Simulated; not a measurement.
**GeHO (doublet): PBE, BLYP, r2SCAN, B97M-V, PBE0, B3LYP, wB97M-V, B2PLYP over vertical spin and charge gaps, def2-QZVPP**

How well do these functionals follow the top wave-function level for GeHO (doublet) over vertical spin and charge gaps?

Computed with an electronic-structure code, Gaussian basis. Level: def2-QZVPP, all electrons in the functionals, frozen cores in the correlation of double hybrids and RPA.

Plan: PBE, BLYP, r2SCAN, B97M-V, PBE0, B3LYP, wB97M-V, B2PLYP, at charge 0, doublet; charge 0, quartet; charge 1, singlet; charge 1, triplet.

8 further runs of the same task are left out: 8 set aside as unsound or not needed.

## 1. What is computed

The geometry is a PBE0/def2-TZVP stationary point (not a proven minimum). No spin-orbit coupling is included. The filled d shell of Ge may be among the frozen orbitals whatever the setting's name suggests; the logs give the count.

3 atoms, charge 0, spin multiplicity 2.

Atoms are counted from 1 here; the program's logs count them from 0.

Bond lengths: Ge1–O2 1.786 Å, O2–H3 0.962 Å. Angles: Ge1–O2–H3 114.8°.

As a file:

```tsv
atom	x (Å)	y (Å)	z (Å)
Ge1	0.0000	0.0134	0.3432
O2	0.0000	-0.1072	-1.4387
H3	0.0000	0.7369	-1.8995
```

No dispersion term is added; B97M-V, wB97M-V hold VV10 nonlocal correlation. B3LYP takes the VWN-RPA correlation.

The geometry shown and the zero of energy belong to the point charge 0, doublet. The yardstick, RCCSD(T), and other wave-function levels (R restricted, U unrestricted, valence and pair active spaces) come from earlier runs.

## 2. PBE, charge 0, doublet

in.yaml reads:

```yaml
crystal:
  periodic: [false, false, false]
  atoms:
    - {symbol: Ge, position_ang: [0.000000, 0.013397, 0.343250]}
    - {symbol: O, position_ang: [0.000000, -0.107250, -1.438746]}
    - {symbol: H, position_ang: [0.000000, 0.736912, -1.899543]}
basis:
  gaussian: {orbitals: "def2-QZVPP.json"}
magnetization: {spin_polarized: true, initial_magnetization: 1}
hamiltonian: {xc: {name: PBE}}
output: {orbitals: {seedname: orbitals}}
```

Run with:

```sh
$ dft run in.yaml --threads 1 --pin off --events-out ev --progress --plain --max-ram 2393MiB
```

Output, shortened:

```text
Functional definition: PBE
  name "PBE"
  cite "Perdew, Burke & Ernzerhof, Phys. Rev. Lett. 77, 3865 (1996) doi:10.1103/PhysRevLett.77.3865"
  parent pbe
[...]
745 factors; their error is unknown
[...]
mean field -58572.72303553 eV, -2152.5078695381 hartree, gradient 1.4e-5 eV, S^2 0.753139; 4 other end points of the search recorded, 0 dependent functions left out
reference -58572.72306867 eV, -2152.5078707561 hartree; 21, 20 occupied and 155, 156 virtual orbitals, 745 factors
Total energy: -58572.72306867 eV, -2152.5078707561 hartree
```

Wall time 8.5 s (1 thread of Arm Neoverse V2, shared host); peak memory 0.29 GiB.

From the report: ⟨S²⟩ of the determinant 0.753 (pure doublet: 0.75).

## 3. PBE, charge 0, quartet

in.yaml: that of step 2 with these lines changed.

```diff
@@ -8,3 +8,3 @@
   gaussian: {orbitals: "def2-QZVPP.json"}
-magnetization: {spin_polarized: true, initial_magnetization: 1}
+magnetization: {spin_polarized: true, initial_magnetization: 3}
 hamiltonian: {xc: {name: PBE}}
```

The command is unchanged.

Output, shortened:

```text
Functional definition: PBE
  name "PBE"
  cite "Perdew, Burke & Ernzerhof, Phys. Rev. Lett. 77, 3865 (1996) doi:10.1103/PhysRevLett.77.3865"
  parent pbe
[...]
745 factors; their error is unknown
[...]
mean field -58568.90053895 eV, -2152.3673953798 hartree, gradient 3.3e-5 eV, S^2 3.752443; 4 other end points of the search recorded, 0 dependent functions left out
reference -58568.90057441 eV, -2152.3673966830 hartree; 22, 19 occupied and 154, 157 virtual orbitals, 745 factors
Total energy: -58568.90057441 eV, -2152.3673966830 hartree
```

Run time: 7.5 s. Hardware: 1 thread of Arm Neoverse V2, shared host; peak memory 0.29 GiB.

From the report: ⟨S²⟩ of the determinant 3.752 (pure quartet: 3.75).

From charge 0, doublet: +368.8 kJ/mol.

## 4. PBE, charge 1, singlet

in.yaml: that of step 3 with these lines changed.

```diff
@@ -8,3 +8,3 @@
   gaussian: {orbitals: "def2-QZVPP.json"}
-magnetization: {spin_polarized: true, initial_magnetization: 3}
+total_charge: 1
 hamiltonian: {xc: {name: PBE}}
```

The command is unchanged.

Output, shortened:

```text
Functional definition: PBE
  name "PBE"
  cite "Perdew, Burke & Ernzerhof, Phys. Rev. Lett. 77, 3865 (1996) doi:10.1103/PhysRevLett.77.3865"
  parent pbe
[...]
745 factors; their error is unknown
[...]
mean field -58565.62994723 eV, -2152.2472033509 hartree, gradient 2.6e-5 eV, S^2 0.000000; 0 other end points of the search recorded, 0 dependent functions left out
reference -58565.62997883 eV, -2152.2472045124 hartree; 20, 20 occupied and 156, 156 virtual orbitals, 745 factors
Total energy: -58565.62997883 eV, -2152.2472045124 hartree
```

It took 1.9 s on 1 thread of Arm Neoverse V2, shared host.

From charge 0, doublet: +684.4 kJ/mol.

## 5. PBE, charge 1, triplet

in.yaml: that of step 4 with these lines changed.

```diff
@@ -9,2 +9,3 @@
 total_charge: 1
+magnetization: {spin_polarized: true, initial_magnetization: 2}
 hamiltonian: {xc: {name: PBE}}
```

Launched as before.

Output, shortened:

```text
Functional definition: PBE
  name "PBE"
  cite "Perdew, Burke & Ernzerhof, Phys. Rev. Lett. 77, 3865 (1996) doi:10.1103/PhysRevLett.77.3865"
  parent pbe
[...]
745 factors; their error is unknown
[...]
mean field -58561.60039268 eV, -2152.0991199527 hartree, gradient 1.6e-5 eV, S^2 2.003712; 12 other end points of the search recorded, 0 dependent functions left out
reference -58561.60042962 eV, -2152.0991213100 hartree; 21, 19 occupied and 155, 157 virtual orbitals, 745 factors
Total energy: -58561.60042962 eV, -2152.0991213100 hartree
```

It took 18 s on 1 thread of Arm Neoverse V2, shared host; peak memory 0.32 GiB.

From the report: ⟨S²⟩ of the determinant 2.004 (pure triplet: 2.00).

From charge 0, doublet: +1073.2 kJ/mol.

## 6. BLYP, charge 0, doublet

in.yaml: that of step 5 with these lines changed.

```diff
@@ -8,5 +8,3 @@
   gaussian: {orbitals: "def2-QZVPP.json"}
-total_charge: 1
-magnetization: {spin_polarized: true, initial_magnetization: 2}
-hamiltonian: {xc: {name: PBE}}
-output: {orbitals: {seedname: orbitals}}
+magnetization: {spin_polarized: true, initial_magnetization: 1}
+hamiltonian: {xc: {name: BLYP}}
```

Same command.

Output, shortened:

```text
Functional definition: BLYP
  name "BLYP"
  cite "Becke, Phys. Rev. A 38, 3098 (1988) doi:10.1103/PhysRevA.38.3098"
  cite "Lee, Yang & Parr, Phys. Rev. B 37, 785 (1988) doi:10.1103/PhysRevB.37.785"
[...]
745 factors; their error is unknown
[...]
mean field -58584.96407484 eV, -2152.9577194354 hartree, gradient 1.2e-5 eV, S^2 0.752044; 4 other end points of the search recorded, 0 dependent functions left out
reference -58584.96431780 eV, -2152.9577283639 hartree; 21, 20 occupied and 155, 156 virtual orbitals, 745 factors
Total energy: -58584.96431780 eV, -2152.9577283639 hartree
```

Wall time 9 s (1 thread of Arm Neoverse V2, shared host); peak memory 0.29 GiB.

From the report: ⟨S²⟩ of the determinant 0.752 (pure doublet: 0.75).

## 7. BLYP, charge 0, quartet

in.yaml: that of step 6 with these lines changed.

```diff
@@ -8,3 +8,3 @@
   gaussian: {orbitals: "def2-QZVPP.json"}
-magnetization: {spin_polarized: true, initial_magnetization: 1}
+magnetization: {spin_polarized: true, initial_magnetization: 3}
 hamiltonian: {xc: {name: BLYP}}
```

Same command.

Output, shortened:

```text
Functional definition: BLYP
  name "BLYP"
  cite "Becke, Phys. Rev. A 38, 3098 (1988) doi:10.1103/PhysRevA.38.3098"
  cite "Lee, Yang & Parr, Phys. Rev. B 37, 785 (1988) doi:10.1103/PhysRevB.37.785"
[...]
745 factors; their error is unknown
[...]
mean field -58580.88452772 eV, -2152.8077988442 hartree, gradient 2.5e-5 eV, S^2 3.752439; 4 other end points of the search recorded, 0 dependent functions left out
reference -58580.88477463 eV, -2152.8078079177 hartree; 22, 19 occupied and 154, 157 virtual orbitals, 745 factors
Total energy: -58580.88477463 eV, -2152.8078079177 hartree
```

It took 8 s on 1 thread of Arm Neoverse V2, shared host; peak memory 0.29 GiB.

From the report: ⟨S²⟩ of the determinant 3.752 (pure quartet: 3.75).

From charge 0, doublet: +393.6 kJ/mol.

## 8. BLYP, charge 1, singlet

in.yaml: that of step 7 with these lines changed.

```diff
@@ -8,3 +8,3 @@
   gaussian: {orbitals: "def2-QZVPP.json"}
-magnetization: {spin_polarized: true, initial_magnetization: 3}
+total_charge: 1
 hamiltonian: {xc: {name: BLYP}}
```

Launched as before.

Output, shortened:

```text
Functional definition: BLYP
  name "BLYP"
  cite "Becke, Phys. Rev. A 38, 3098 (1988) doi:10.1103/PhysRevA.38.3098"
  cite "Lee, Yang & Parr, Phys. Rev. B 37, 785 (1988) doi:10.1103/PhysRevB.37.785"
[...]
745 factors; their error is unknown
[...]
mean field -58578.01472425 eV, -2152.7023355119 hartree, gradient 2.7e-5 eV, S^2 0.000000; 0 other end points of the search recorded, 0 dependent functions left out
reference -58578.01497074 eV, -2152.7023445701 hartree; 20, 20 occupied and 156, 156 virtual orbitals, 745 factors
Total energy: -58578.01497074 eV, -2152.7023445701 hartree
```

Run time: 2.3 s. Hardware: 1 thread of Arm Neoverse V2, shared host.

From charge 0, doublet: +670.5 kJ/mol.

## 9. BLYP, charge 1, triplet

in.yaml: that of step 8 with these lines changed.

```diff
@@ -9,2 +9,3 @@
 total_charge: 1
+magnetization: {spin_polarized: true, initial_magnetization: 2}
 hamiltonian: {xc: {name: BLYP}}
```

The command is unchanged.

Output, shortened:

```text
Functional definition: BLYP
  name "BLYP"
  cite "Becke, Phys. Rev. A 38, 3098 (1988) doi:10.1103/PhysRevA.38.3098"
  cite "Lee, Yang & Parr, Phys. Rev. B 37, 785 (1988) doi:10.1103/PhysRevB.37.785"
[...]
745 factors; their error is unknown
[...]
mean field -58573.85959568 eV, -2152.5496373531 hartree, gradient 2.9e-6 eV, S^2 2.003072; 11 other end points of the search recorded, 0 dependent functions left out
reference -58573.85984468 eV, -2152.5496465038 hartree; 21, 19 occupied and 155, 157 virtual orbitals, 745 factors
Total energy: -58573.85984468 eV, -2152.5496465038 hartree
```

Wall time 20 s (1 thread of Arm Neoverse V2, shared host); peak memory 0.35 GiB.

From the report: ⟨S²⟩ of the determinant 2.003 (pure triplet: 2.00).

From charge 0, doublet: +1071.4 kJ/mol.

## 10. r2SCAN, charge 0, doublet

in.yaml: that of step 9 with these lines changed.

```diff
@@ -8,4 +8,3 @@
   gaussian: {orbitals: "def2-QZVPP.json"}
-total_charge: 1
-magnetization: {spin_polarized: true, initial_magnetization: 2}
-hamiltonian: {xc: {name: BLYP}}
+magnetization: {spin_polarized: true, initial_magnetization: 1}
+hamiltonian: {xc: {name: r2SCAN}}
```

Same command.

Output, shortened:

```text
Functional definition: r2SCAN
  name "r2SCAN"
  cite "Furness, Kaplan, Ning, Perdew & Sun, J. Phys. Chem. Lett. 11, 8208 (2020) doi:10.1021/acs.jpclett.0c02405"
  cite "Furness, Kaplan, Ning, Perdew & Sun, J. Phys. Chem. Lett. 11, 9248 (2020) doi:10.1021/acs.jpclett.0c03077"
  parent r2scan
[...]
745 factors; their error is unknown
[...]
mean field -58581.93030195 eV, -2152.8462303382 hartree, gradient 1.4e-5 eV, S^2 0.757021; 4 other end points of the search recorded, 0 dependent functions left out
reference -58581.93031509 eV, -2152.8462308210 hartree; 21, 20 occupied and 155, 156 virtual orbitals, 745 factors
Total energy: -58581.93031509 eV, -2152.8462308210 hartree
```

Run time: 20 s. Hardware: 1 thread of Arm Neoverse V2, shared host; peak memory 0.33 GiB.

From the report: ⟨S²⟩ of the determinant 0.757 (pure doublet: 0.75).

## 11. r2SCAN, charge 0, quartet

in.yaml: that of step 10 with these lines changed.

```diff
@@ -8,3 +8,3 @@
   gaussian: {orbitals: "def2-QZVPP.json"}
-magnetization: {spin_polarized: true, initial_magnetization: 1}
+magnetization: {spin_polarized: true, initial_magnetization: 3}
 hamiltonian: {xc: {name: r2SCAN}}
```

The command is unchanged.

Output, shortened:

```text
Functional definition: r2SCAN
  name "r2SCAN"
  cite "Furness, Kaplan, Ning, Perdew & Sun, J. Phys. Chem. Lett. 11, 8208 (2020) doi:10.1021/acs.jpclett.0c02405"
  cite "Furness, Kaplan, Ning, Perdew & Sun, J. Phys. Chem. Lett. 11, 9248 (2020) doi:10.1021/acs.jpclett.0c03077"
  parent r2scan
[...]
745 factors; their error is unknown
[...]
mean field -58578.35698458 eV, -2152.7149133470 hartree, gradient 2.4e-5 eV, S^2 3.755411; 0 other end points of the search recorded, 0 dependent functions left out
reference -58578.35699822 eV, -2152.7149138483 hartree; 22, 19 occupied and 154, 157 virtual orbitals, 745 factors
Total energy: -58578.35699822 eV, -2152.7149138483 hartree
```

Run time: 7.5 s. Hardware: 1 thread of Arm Neoverse V2, shared host.

From the report: ⟨S²⟩ of the determinant 3.755 (pure quartet: 3.75).

From charge 0, doublet: +344.8 kJ/mol.

## 12. r2SCAN, charge 1, singlet

in.yaml: that of step 11 with these lines changed.

```diff
@@ -8,3 +8,3 @@
   gaussian: {orbitals: "def2-QZVPP.json"}
-magnetization: {spin_polarized: true, initial_magnetization: 3}
+total_charge: 1
 hamiltonian: {xc: {name: r2SCAN}}
```

Launched as before.

Output, shortened:

```text
Functional definition: r2SCAN
  name "r2SCAN"
  cite "Furness, Kaplan, Ning, Perdew & Sun, J. Phys. Chem. Lett. 11, 8208 (2020) doi:10.1021/acs.jpclett.0c02405"
  cite "Furness, Kaplan, Ning, Perdew & Sun, J. Phys. Chem. Lett. 11, 9248 (2020) doi:10.1021/acs.jpclett.0c03077"
  parent r2scan
[...]
745 factors; their error is unknown
[...]
mean field -58574.65249238 eV, -2152.5787757695 hartree, gradient 3.9e-5 eV, S^2 0.000000; 0 other end points of the search recorded, 0 dependent functions left out
reference -58574.65250201 eV, -2152.5787761235 hartree; 20, 20 occupied and 156, 156 virtual orbitals, 745 factors
Total energy: -58574.65250201 eV, -2152.5787761235 hartree
```

Wall time 3.6 s (1 thread of Arm Neoverse V2, shared host).

From charge 0, doublet: +702.2 kJ/mol.

## 13. r2SCAN, charge 1, triplet

in.yaml: that of step 12 with these lines changed.

```diff
@@ -9,2 +9,3 @@
 total_charge: 1
+magnetization: {spin_polarized: true, initial_magnetization: 2}
 hamiltonian: {xc: {name: r2SCAN}}
```

Launched as before.

Output, shortened:

```text
Functional definition: r2SCAN
  name "r2SCAN"
  cite "Furness, Kaplan, Ning, Perdew & Sun, J. Phys. Chem. Lett. 11, 8208 (2020) doi:10.1021/acs.jpclett.0c02405"
  cite "Furness, Kaplan, Ning, Perdew & Sun, J. Phys. Chem. Lett. 11, 9248 (2020) doi:10.1021/acs.jpclett.0c03077"
  parent r2scan
[...]
745 factors; their error is unknown
[...]
mean field -58570.80966808 eV, -2152.4375545811 hartree, gradient 2.4e-6 eV, S^2 2.008817; 11 other end points of the search recorded, 0 dependent functions left out
reference -58570.80968209 eV, -2152.4375550962 hartree; 21, 19 occupied and 155, 157 virtual orbitals, 745 factors
Total energy: -58570.80968209 eV, -2152.4375550962 hartree
```

Wall time 56 s (1 thread of Arm Neoverse V2, shared host); peak memory 0.4 GiB.

From the report: ⟨S²⟩ of the determinant 2.009 (pure triplet: 2.00).

From charge 0, doublet: +1073.0 kJ/mol.

(Part 1 of 3 ends here.)
